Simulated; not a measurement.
# Nb3Ir: one candidate structure

Where does Nb3Ir go from the start given, Cu3Au (L1_2) type (Pm-3m, No. 221)?

Computed with an electronic-structure code (DFT PBE, scalar-relativistic, plane waves, PAW, unless a step's input says otherwise).

**1. The system as given**

It takes space group Pm-3m (No. 221, cubic). Conventional cell: a = 4.061 Å, b = 4.061 Å, c = 4.061 Å, α = 90.00°, β = 90.00°, γ = 90.00°. Nb (site symmetry 4/mmm) has 8 Nb at 2.87 Å and 4 Ir at 2.87 Å as nearest neighbours. Around Ir (site symmetry m-3m) lie 12 Nb at 2.87 Å.

Structure file:

```xyz
4
Lattice="4.0607 0.0000 0.0000 0.0000 4.0607 0.0000 0.0000 0.0000 4.0607" Properties=species:S:1:pos:R:3 pbc="T T T"
Nb    0.0000    2.0303    2.0303
Nb    2.0303    0.0000    2.0303
Nb    2.0303    2.0303    0.0000
Ir    0.0000    0.0000    0.0000
```

This is candidate A: Cu3Au (L1_2) type (Pm-3m, No. 221).

**2. Probe: one point at the start (candidate A)**

Contents of input.yaml:

```yaml
crystal:
  lattice:
    - [4.0606933838, 0.0, 0.0]
    - [0.0, 4.0606933838, 0.0]
    - [0.0, 0.0, 4.0606933838]
  atoms:
    - { symbol: Nb, position: [0.0, 0.5, 0.5] }
    - { symbol: Nb, position: [0.5, 0.0, 0.5] }
    - { symbol: Nb, position: [0.5, 0.5, 0.0] }
    - { symbol: Ir, position: [0.0, 0.0, 0.0] }
basis:
  ecutwfc: 420
kpoints:
  mp_grid: { grid: [4, 4, 4] }
hamiltonian:
  xc: pbe
scf:
  occupations: { method: gaussian, width: 0.1 }
  lower_state_search: "off"
output:
  forces: true
  stress: true
  eigenvalues: true
```

The run is started by

```sh
dft run input.yaml --threads 1 --pin off --max-ram 2560MiB --backend cpu --events-out ev --progress --plain --runs-dir out
```

The log of the run, cut to the lines that bear on the results:

```text
Warning: RAYON_NUM_THREADS=1 ignored (pool sized by the plan → 1); use --threads N
[...]
Pseudopotentials: kind: paw
Pseudopotential: Nb, paw, valence charge 13, recommended cutoff 420 eV (normal), Nb.paw
Pseudopotential: Ir, paw, valence charge 17, recommended cutoff 420 eV (normal), Ir.paw
Functional definition: PBE
[...]
Crystal: 4 atoms, lattice volume = 66.958 Å³
Basis set: ecut = 420 eV, 1357 PW (Γ), exchange–correlation on 60×60×60 points (8 copies of the dense FFT grid, shifted against one another)
Bands: 34, of which v1, the nominal top of the filled ones, is band 28 counted from 1 (27 counted from 0)
Symmetry: 48 space group operations
Space group: Pm-3m (ITA 221), of the structure as read, at distance tolerance 4.1e-5 Å
[...]
SCF converged after 6 iterations
Free energy (F): -25592.360993 eV
[...]
E sigma→0 (E₀):  -25592.341958 eV
Entropy (-TS):   -0.038070 eV (-9.518 meV/atom)
Fermi energy:    19.875773 eV
[...]
--- Forces (eV/Å), atoms counted from 1 ---
  atom   1  Nb     0.00000000    -0.00000000    -0.00000000
  atom   2  Nb    -0.00000000    -0.00000000     0.00000000
  atom   3  Nb     0.00000000    -0.00000000     0.00000000
  atom   4  Ir    -0.00000000    -0.00000000     0.00000000
[...]
--- Stress (GPa, compression-positive) ---
        7.759124      -0.000000       0.000000
       -0.000000       7.759124       0.000000
        0.000000       0.000000       7.759124
  P = ⅓ Tr σ = 7.7591 GPa (77.591 kbar)
--- Band table (eV; the first three rows and the last of 10) ---
[...]
```

It took 2.9 s on 1 thread of Intel Xeon Platinum 8259CL at 2.50GHz (Skylake/Cascade Lake), shared host; peak memory 0.38 GiB.

The probe gives pressure 7.8 GPa, largest force 0.00 eV/Å, gap on this mesh none (metal). With stress or forces this large, a rough relaxation on a coarse mesh goes ahead of the careful one.

**3. Rough relaxation on the coarse mesh (candidate A)**

input.yaml, as its differences from that of step 2:

```diff
@@ -23 +23,6 @@
   eigenvalues: true
+relax:
+  adjacent_minimum: "off"
+  f_tol: 0.04
+  max_steps: 70
+  cell: { stress_tol: 0.4 }
```

The run is started by

```sh
dft run input.yaml --threads 1 --pin off --max-ram 2560MiB --backend cpu --events-out ev --progress --plain --runs-dir out
```

The log of the run:

```text
Warning: RAYON_NUM_THREADS=1 ignored (pool sized by the plan → 1); use --threads N
Engine: dft, x86_64-unknown-linux-gnu
[... 4 set-up lines as earlier in the session ...]
  parameter kappa = 0.804
  parameter beta = 0.06672455060314922
  exchange = pbe_x(kappa = kappa, mu = beta*pi^2/3)
  correlation = pbe_c(beta = beta)
Crystal: 4 atoms, lattice volume = 66.958 Å³
Basis set: ecut = 420 eV, 1357 PW (Γ), exchange–correlation on 60×60×60 points (8 copies of the dense FFT grid, shifted against one another)
Bands: 34, of which v1, the nominal top of the filled ones, is band 28 counted from 1 (27 counted from 0)
[... 2 set-up lines as earlier in the session ...]
k-points: 10 of 64
Non-local potential: Nb, projectors of the file, l = 0: 3, l = 1: 2, l = 2: 2, l = 3: 1
Non-local potential: Ir, projectors of the file, l = 0: 3, l = 1: 2, l = 2: 2, l = 3: 1
PAW form: soft (Blöchl's): semilocal exchange-correlation on the pseudo side does not see the compensation charge
PAW one-centre angular grid: Nb, 590 points (default); XC on 64 Gauss nodes
PAW one-centre angular grid: Ir, 590 points (default); XC on 64 Gauss nodes
Initial density: superposition of atomic densities (neutral atoms: chi_scale 0, normalization atom), corrected by the library's trained network
Initial wavefunctions: pseudopotential atomic-orbital guess
Functional: x = pbe(κ = 0.804, μ = 0.2195149727645171), c = pbe(β = 0.06672455060314922)
SCF iter   1: F=—  HF=-25592.364695 eV  |F-HF|=—  |Δ(HF+E_count)|=         —  Δρ=8.28e-3  dr2=4.22e-2  ethr=1.77e-3  ⟨swp⟩=4.6  Hψ=1119  notcnv=0
preconditioner: auto → Kerker (q_TF=auto, 2.648 Å⁻¹)  [metal: Δε(μ)=0.089 eV  Ē_g=4.259 eV  σ=0.100 eV  W_gap=0.43  n_scr=18 (ndim 8)  ℏωp=22.2 eV  f_vac=0.000  D(μ)=7.40/eV (n_scr^D=92)]
SCF iter   2: F=—  HF=-25592.362299 eV  |F-HF|=—  |Δ(HF+E_count)|=   2.40e-3  Δρ=4.09e-3  dr2=9.81e-3  ethr=7.53e-5  ⟨swp⟩=1.0  Hψ=420  notcnv=0
SCF iter   3: F=—  HF=-25592.361011 eV  |F-HF|=—  |Δ(HF+E_count)|=   1.29e-3  Δρ=3.97e-4  dr2=1.03e-4  ethr=1.75e-5  ⟨swp⟩=2.0  Hψ=399  notcnv=0
SCF iter   4: F=—  HF=-25592.360998 eV  |F-HF|=—  |Δ(HF+E_count)|=   1.39e-5  Δρ=8.82e-5  dr2=6.84e-6  ethr=1.83e-7  ⟨swp⟩=2.2  Hψ=485  notcnv=0
SCF iter   5: F=—  HF=-25592.360993 eV  |F-HF|=—  |Δ(HF+E_count)|=   4.61e-6  Δρ=2.42e-5  dr2=4.53e-7  ethr=1.22e-8  ⟨swp⟩=2.0  Hψ=382  notcnv=0
SCF iter   6: F=-25592.360993 eV  HF=-25592.360993 eV  |F-HF|=4.11e-10  |Δ(HF+E_count)|=   3.99e-8  Δρ=3.78e-6  dr2=7.38e-9  ethr=1.79e-10  ⟨swp⟩=6.5  Hψ=1221  notcnv=0
SCF 1 converged in 6 iterations: F = -25592.360993 eV  dr2 = 7.38e-9
relax step   1: F+E_penalty+E_count = -25592.36099288 eV  Δ(F+E_penalty+E_count) = +0.000e0 eV  max|allowed force component| = 2.528e-29 eV/Å  Δτ_max = 0.0000 Å  P = +7.759 GPa  Ω = 66.958 Å³  (6 SCF iters, dr2 threshold 1.00e-7 eV, accepted)
Crystal: 4 atoms, lattice volume = 76.412 Å³
Basis set: ecut = 420 eV, 1503 PW (Γ), exchange–correlation on 60×60×60 points (8 copies of the dense FFT grid, shifted against one another)
Initial density: handed on by an earlier stage of this run
Initial wavefunctions: those handed on with the density
iter 1 solved again at ethr=1.46e-3 eV; its pass at ethr=3.10e-3 eV (dr2=8.15e-1 eV) is discarded
SCF iter   1: F=—  HF=-25592.110549 eV  |F-HF|=—  |Δ(HF+E_count)|=         —  Δρ=2.16e-2  dr2=8.21e-1  ethr=1.46e-3  ⟨swp⟩=1.0  Hψ=1618  notcnv=0
preconditioner: auto → Kerker (q_TF=auto, 2.591 Å⁻¹)  [metal: Δε(μ)=0.051 eV  Ē_g=3.788 eV  σ=0.100 eV  W_gap=0.27  n_scr=26 (ndim 8)  ℏωp=20.8 eV  f_vac=0.000  D(μ)=9.05/eV (n_scr^D=122)]
SCF iter   2: F=—  HF=-25592.052165 eV  |F-HF|=—  |Δ(HF+E_count)|=   5.84e-2  Δρ=8.82e-3  dr2=1.46e-1  ethr=1.46e-3  ⟨swp⟩=1.1  Hψ=342  notcnv=0
SCF iter   3: F=—  HF=-25592.039523 eV  |F-HF|=—  |Δ(HF+E_count)|=   1.26e-2  Δρ=1.27e-3  dr2=2.27e-3  ethr=2.61e-4  ⟨swp⟩=1.8  Hψ=374  notcnv=0
SCF iter   4: F=—  HF=-25592.039194 eV  |F-HF|=—  |Δ(HF+E_count)|=   3.29e-4  Δρ=2.89e-4  dr2=6.72e-5  ethr=4.05e-6  ⟨swp⟩=2.0  Hψ=489  notcnv=0
SCF iter   5: F=—  HF=-25592.039149 eV  |F-HF|=—  |Δ(HF+E_count)|=   4.43e-5  Δρ=6.43e-5  dr2=5.07e-6  ethr=1.20e-7  ⟨swp⟩=2.3  Hψ=490  notcnv=0
SCF iter   6: F=-25592.039148 eV  HF=-25592.039148 eV  |F-HF|=8.66e-9  |Δ(HF+E_count)|=   9.05e-7  Δρ=1.52e-5  dr2=1.38e-7  ethr=7.14e-10  ⟨swp⟩=6.2  Hψ=1317  notcnv=0
SCF 2 converged in 6 iterations: F = -25592.039148 eV  dr2 = 1.38e-7
relax step   2: F+E_penalty+E_count = -25592.03914833 eV  Δ(F+E_penalty+E_count) = +3.218e-1 eV  max|allowed force component| = 4.240e-30 eV/Å  Δτ_max = 0.0000 Å  P = -16.006 GPa  Ω = 76.412 Å³  energy of the carried Pulay correction = -2.378e-3 eV  (6 SCF iters, dr2 threshold 4.00e-7 eV, rejected (line search))
Crystal: 4 atoms, lattice volume = 69.776 Å³
iter 1 solved again at ethr=4.06e-4 eV; its pass at ethr=3.10e-3 eV (dr2=2.28e-1 eV) is discarded
SCF iter   1: F=—  HF=-25592.439584 eV  |F-HF|=—  |Δ(HF+E_count)|=         —  Δρ=1.24e-2  dr2=2.29e-1  ethr=4.06e-4  ⟨swp⟩=1.0  Hψ=1576  notcnv=0
preconditioner: auto → Kerker (q_TF=auto, 2.630 Å⁻¹)  [metal: Δε(μ)=0.086 eV  Ē_g=4.057 eV  σ=0.100 eV  W_gap=0.43  n_scr=18 (ndim 8)  ℏωp=21.8 eV  f_vac=0.000  D(μ)=8.14/eV (n_scr^D=122)]
SCF iter   2: F=—  HF=-25592.421203 eV  |F-HF|=—  |Δ(HF+E_count)|=   1.84e-2  Δρ=5.28e-3  dr2=4.29e-2  ethr=4.06e-4  ⟨swp⟩=1.2  Hψ=343  notcnv=0
preconditioner: auto → Resta (q_TF=auto, 2.630 Å⁻¹)  ε∞=29.5  [insulator: Δε(μ)=0.105 eV  Ē_g=4.081 eV  σ=0.100 eV  W_gap=0.52  n_scr=18 (ndim 8)  ℏωp=21.8 eV  f_vac=0.000  D(μ)=8.00/eV (n_scr^D=92)  ε∞_Penn≈29.5]
SCF iter   3: F=—  HF=-25592.417250 eV  |F-HF|=—  |Δ(HF+E_count)|=   3.95e-3  Δρ=7.88e-4  dr2=4.49e-4  ethr=7.67e-5  ⟨swp⟩=1.9  Hψ=390  notcnv=0
SCF iter   4: F=—  HF=-25592.417183 eV  |F-HF|=—  |Δ(HF+E_count)|=   6.73e-5  Δρ=1.47e-4  dr2=2.28e-5  ethr=8.02e-7  ⟨swp⟩=2.3  Hψ=545  notcnv=0
SCF iter   5: F=—  HF=-25592.417160 eV  |F-HF|=—  |Δ(HF+E_count)|=   2.26e-5  Δρ=4.24e-5  dr2=1.96e-6  ethr=4.06e-8  ⟨swp⟩=2.0  Hψ=432  notcnv=0
SCF iter   6: F=—  HF=-25592.417155 eV  |F-HF|=—  |Δ(HF+E_count)|=   4.62e-6  Δρ=5.74e-6  dr2=1.91e-8  ethr=3.50e-9  ⟨swp⟩=2.0  Hψ=409  notcnv=0
SCF iter   7: F=-25592.417155 eV  HF=-25592.417155 eV  |F-HF|=4.29e-10  |Δ(HF+E_count)|=  8.44e-10  Δρ=1.44e-6  dr2=1.34e-9  ethr=4.57e-12  ⟨swp⟩=4.5  Hψ=1128  notcnv=0
SCF 3 converged in 7 iterations: F = -25592.417155 eV  dr2 = 1.34e-9
relax step   3: F+E_penalty+E_count = -25592.41715547 eV  Δ(F+E_penalty+E_count) = -5.616e-2 eV  max|allowed force component| = 2.985e-29 eV/Å  Δτ_max = 0.0000 Å  P = -1.005 GPa  Ω = 69.776 Å³  energy of the carried Pulay correction = -7.432e-4 eV  (7 SCF iters, accepted)
Crystal: 4 atoms, lattice volume = 69.441 Å³
iter 1 solved again at ethr=1.43e-6 eV; its pass at ethr=3.10e-3 eV (dr2=7.99e-4 eV) is discarded
SCF iter   1: F=—  HF=-25592.418444 eV  |F-HF|=—  |Δ(HF+E_count)|=         —  Δρ=7.37e-4  dr2=8.31e-4  ethr=1.43e-6  ⟨swp⟩=2.9  Hψ=1534  notcnv=0
preconditioner: auto → Resta (q_TF=auto, 2.632 Å⁻¹)  ε∞=29.0  [insulator: Δε(μ)=0.115 eV  Ē_g=4.123 eV  σ=0.100 eV  W_gap=0.57  n_scr=18 (ndim 8)  ℏωp=21.8 eV  f_vac=0.000  D(μ)=7.95/eV (n_scr^D=92)  ε∞_Penn≈29.0]
SCF iter   2: F=—  HF=-25592.418376 eV  |F-HF|=—  |Δ(HF+E_count)|=   6.84e-5  Δρ=3.06e-4  dr2=1.53e-4  ethr=1.43e-6  ⟨swp⟩=1.1  Hψ=341  notcnv=0
SCF iter   3: F=—  HF=-25592.418349 eV  |F-HF|=—  |Δ(HF+E_count)|=   2.63e-5  Δρ=4.30e-5  dr2=1.46e-6  ethr=2.74e-7  ⟨swp⟩=1.9  Hψ=391  notcnv=0
iter 4 did not close the SCF: its close was put off for the readings that it lacked (scf_convergence_deferred on its scf_iter line)
SCF iter   4: F=-25592.418349 eV  HF=-25592.418349 eV  |F-HF|=5.39e-8  |Δ(HF+E_count)|=   2.40e-7  Δρ=8.71e-6  dr2=8.18e-8  ethr=2.62e-9  ⟨swp⟩=2.1  Hψ=563  notcnv=0
iter 5 did not close the SCF: its close was put off for the readings that it lacked (scf_convergence_deferred on its scf_iter line)
SCF iter   5: F=-25592.418349 eV  HF=-25592.418349 eV  |F-HF|=7.22e-9  |Δ(HF+E_count)|=   1.48e-8  Δρ=2.77e-6  dr2=8.63e-9  ethr=1.46e-10  ⟨swp⟩=2.0  Hψ=430  notcnv=0
SCF iter   6: F=-25592.418349 eV  HF=-25592.418349 eV  |F-HF|=2.18e-11  |Δ(HF+E_count)|=   1.00e-9  Δρ=3.58e-7  dr2=8.69e-11  ethr=1.54e-11  ⟨swp⟩=1.0  Hψ=787  notcnv=0
SCF 4 converged in 6 iterations: F = -25592.418349 eV  dr2 = 8.69e-11
relax step   4: F+E_penalty+E_count = -25592.41834915 eV  Δ(F+E_penalty+E_count) = -1.194e-3 eV  max|allowed force component| = 3.977e-30 eV/Å  Δτ_max = 0.0000 Å  P = -0.049 GPa  Ω = 69.441 Å³  energy of the carried Pulay correction = -6.564e-4 eV  (6 SCF iters, dr2 threshold 4.00e-7 eV, accepted)
Initial wavefunctions: pseudopotential atomic-orbital guess (no wavefunctions were taken with the density)
iter 1 solved again at ethr=5.28e-8 eV; its pass at ethr=3.10e-3 eV (dr2=2.96e-5 eV) is discarded
SCF iter   1: F=—  HF=-25592.418923 eV  |F-HF|=—  |Δ(HF+E_count)|=         —  Δρ=1.73e-4  dr2=8.94e-7  ethr=5.28e-8  ⟨swp⟩=3.0  Hψ=1963  notcnv=0
preconditioner: auto → Resta (q_TF=auto, 2.632 Å⁻¹)  ε∞=29.0  [insulator: Δε(μ)=0.118 eV  Ē_g=4.126 eV  σ=0.100 eV  W_gap=0.58  n_scr=18 (ndim 8)  ℏωp=21.8 eV  f_vac=0.000  D(μ)=7.93/eV (n_scr^D=92)  ε∞_Penn≈29.0]
SCF iter   2: F=—  HF=-25592.418929 eV  |F-HF|=—  |Δ(HF+E_count)|=   6.06e-6  Δρ=8.83e-5  dr2=2.28e-7  ethr=1.60e-9  ⟨swp⟩=1.9  Hψ=428  notcnv=0
iter 3 did not close the SCF: its close was put off for the readings that it lacked (scf_convergence_deferred on its scf_iter line)
SCF iter   3: F=-25592.418939 eV  HF=-25592.418939 eV  |F-HF|=1.47e-9  |Δ(HF+E_count)|=   9.58e-6  Δρ=2.08e-6  dr2=9.41e-10  ethr=4.08e-10  ⟨swp⟩=2.9  Hψ=607  notcnv=0
iter 4 did not close the SCF: its close was put off for the readings that it lacked (scf_convergence_deferred on its scf_iter line)
SCF iter   4: F=-25592.418939 eV  HF=-25592.418939 eV  |F-HF|=3.27e-11  |Δ(HF+E_count)|=   1.77e-9  Δρ=5.53e-7  dr2=8.48e-11  ethr=1.68e-12  ⟨swp⟩=2.3  Hψ=516  notcnv=0
iter 5 did not close the SCF: its close was put off for the readings that it lacked (scf_convergence_deferred on its scf_iter line)
SCF iter   5: F=-25592.418939 eV  HF=-25592.418939 eV  |F-HF|=3.64e-12  |Δ(HF+E_count)|=  4.37e-11  Δρ=7.89e-8  dr2=2.44e-12  ethr=1.00e-12  ⟨swp⟩=1.0  Hψ=340  notcnv=0
SCF iter   6: F=-25592.418939 eV  HF=-25592.418939 eV  |F-HF|=3.64e-12  |Δ(HF+E_count)|=    0.00e0  Δρ=8.69e-9  dr2=2.30e-14  ethr=1.00e-12  ⟨swp⟩=1.0  Hψ=720  notcnv=0
SCF 5 converged in 6 iterations: F = -25592.418939 eV  dr2 = 2.30e-14
relax step   5: F+E_penalty+E_count = -25592.41893871 eV  Δ(F+E_penalty+E_count) = -5.896e-4 eV  max|allowed force component| = 4.536e-30 eV/Å  Δτ_max = 0.0000 Å  P = -0.055 GPa  Ω = 69.441 Å³  stress off target by 5.49e-2 GPa  SCF on the basis re-selected at this cell (its energy is not comparable with the rows above)  (6 SCF iters)
basis re-selected at this cell: Δ(F+E_penalty+E_count) = -5.896e-4 eV, ΔP = -0.006 GPa vs the last step (what re-selecting the basis moved, of the pressure what is left beyond the Pulay correction that the steps carried, after the strain that the cell walked since its last selection, with what the two solves' SCF thresholds leave and, on support functions, any second-order correction that the steps lacked; it is no measure of the basis error at this ecutwfc). This SCF's stress stands 5.49e-2 GPa from its target on what of the cell is left free (relax.cell.stress_tol is 4.00e-1 GPa) and its largest allowed force component is 4.54e-30 eV/Å (relax.f_tol is 4.00e-2 eV/Å): within both
SCF converged after 6 iterations
Free energy (F): -25592.418939 eV
Harris-Foulkes:  -25592.418939 eV  (|F-HF|=3.64e-12)
Internal energy: -25592.379265 eV  (E = F + TS)
E sigma→0 (E₀):  -25592.399102 eV
Entropy (-TS):   -0.039674 eV (-9.918 meV/atom)
Fermi energy:    19.043126 eV
--- Per-component energies (eV) ---
  E_band       = -345.090370
  E_kinetic    = 1805.029717
  E_local      = -3406.133942  (includes V_loc(G=0)·N_el)
  E_nonlocal   = 431.230400
  E_hartree    = 1158.930224
  E_xc         = -794.531924
  E_vxc        = -938.812156  (∫ρ·V_xc dr)
  E_paw        = -18443.100074  (= ΣΔE_a)
  E_vpaw       = -554.264930  (= ΣTr[D̂ρ^β])
  E_aug_tail   = 0.000088  (compensation charges beyond the density's cutoff)
  E_ewald      = -6343.803754
  E_smearing   = -0.039674  (= −TS)
  E_closure    = 0.000000  (closes the sum)
  Σ components = -25592.418939   (vs F -25592.418939, Δ=0.00e0)
--- Forces (eV/Å), atoms counted from 1 ---
  atom   1  Nb    -0.00000000    -0.00000000     0.00000000
  atom   2  Nb     0.00000000     0.00000000    -0.00000000
  atom   3  Nb     0.00000000     0.00000000     0.00000000
  atom   4  Ir    -0.00000000     0.00000000     0.00000000
  max |Σ_I F_I| component: 5.39e-30 eV/Å
--- Stress (GPa, compression-positive) ---
       -0.054866       0.000000      -0.000000
       -0.000000      -0.054866      -0.000000
       -0.000000      -0.000000      -0.054866
  P = ⅓ Tr σ = -0.0549 GPa (-0.549 kbar)
--- Band table (eV; the first three rows and the last of 10) ---
  k-point 0: bands = ["-72.7360", "-35.6226", "-35.3604", "-35.3604", "-29.5969", "-29.5969", "-29.5969", "-12.0730", "-12.0730", "-12.0730", "-11.4705", "-11.4705", "-11.4705", "-11.0780", "-11.0780", "-11.0780", "11.8625", "14.1473", "14.1473", "14.4434", "14.8208", "14.8208", "14.8208", "18.3090", "18.3090", "18.3090", "20.4452", "20.4452", "22.5309", "22.5309", "22.5309", "22.9928", "22.9928", "22.9928"]
  k-point 1: bands = ["-72.7360", "-35.5902", "-35.3943", "-35.3599", "-29.5966", "-29.5966", "-29.5957", "-11.9977", "-11.9977", "-11.9514", "-11.5037", "-11.5037", "-11.4848", "-11.2427", "-11.1333", "-11.1333", "12.6280", "14.5805", "14.6558", "15.0657", "15.1349", "15.3718", "15.3718", "17.7394", "18.5977", "18.5977", "19.2623", "20.0898", "20.0898", "20.6118", "20.8785", "22.0416", "22.6685", "22.6685"]
  k-point 2: bands = ["-72.7360", "-35.5378", "-35.4482", "-35.3594", "-29.5963", "-29.5963", "-29.5945", "-11.8945", "-11.8945", "-11.6905", "-11.5659", "-11.5659", "-11.5465", "-11.4991", "-11.1876", "-11.1876", "13.8892", "14.9696", "15.2898", "15.6486", "16.0944", "16.4778", "16.4778", "16.9866", "17.3879", "17.6696", "17.6696", "19.7835", "20.0120", "20.0120", "20.5265", "21.1135", "21.1135", "21.1213"]
  k-point 9: bands = ["-72.7360", "-35.4460", "-35.4460", "-35.4460", "-29.5998", "-29.5998", "-29.5998", "-12.3977", "-12.0070", "-12.0070", "-12.0070", "-11.1359", "-11.1359", "-11.1359", "-11.0863", "-11.0863", "13.6960", "14.5253", "14.5253", "14.5253", "16.9092", "16.9092", "18.0553", "18.0553", "18.0553", "18.9997", "18.9997", "18.9997", "20.1134", "20.1134", "20.1134", "20.9082", "22.6531", "22.6531"]
--- Relaxed structure (4 steps of the walk, 3 accepted, 1 SCFs on fresh bases) ---
  F+E_penalty+E_count = -25592.41893871 eV   max|allowed force component| = 4.536e-30 eV/Å   (the final SCF, on the basis selected at the relaxed cell)
  cell:  # Å, volume = 69.4406 Å³
    - [4.110278489349044, 1.1876567990387955e-33, -4.81482486096809e-34]
    - [9.62964972193618e-35, 4.110278489349044, 0.0]
    - [-5.135813185032629e-34, 0.0, 4.110278489349044]
  atoms:
    - { symbol: Nb, position: [-4.914679748917529e-47, 0.5, 0.5] }
    - { symbol: Nb, position: [0.5, -1.0049595309946656e-48, 0.5] }
    - { symbol: Nb, position: [0.5, 0.5, -9.087400014313465e-49] }
    - { symbol: Ir, position: [-2.3077510554224107e-47, -7.291145333301409e-48, 8.9866788893845e-49] }
```

Run time: 14 s. Hardware: 1 thread of Intel Xeon Platinum 8259CL at 2.50GHz (Skylake/Cascade Lake), shared host; peak memory 0.4 GiB.

Relaxation path:

| step | E - E(step 1) (eV/cell) | largest force component (eV/Å) | pressure (GPa) | volume (Å³) |
| --- | --- | --- | --- | --- |
| 1 | 0.0000 | 0.0000 | 7.76 | 66.96 |
| 2 | 0.3218 | 0.0000 | -16.01 | 76.41 |
| 3 | -0.0562 | 0.0000 | -1.01 | 69.78 |
| 4 | -0.0574 | 0.0000 | -0.05 | 69.44 |
| 5 | -0.0579 | 0.0000 | -0.05 | 69.44 |

Step 1 is the start. Step 5 repeats the geometry before it on a plane-wave basis chosen anew for that cell, so its energy need not be comparable with the rows above. Step 2 was tried and not accepted.

|  | before | after | change |
| --- | --- | --- | --- |
| a (Å) | 4.061 | 4.110 | +1.2 % |
| b (Å) | 4.061 | 4.110 | +1.2 % |
| c (Å) | 4.061 | 4.110 | +1.2 % |
| volume (Å³/atom) | 16.74 | 17.36 | +3.7 % |
| shortest distance (Å) | 2.871 | 2.906 | +1.2 % |
| space group (0.01 Å) | Pm-3m | Pm-3m | same |

Forces and stress were held to the start's 48 operations: a distortion of lower symmetry was not tested.

(Part 1 of 4 ends here.)
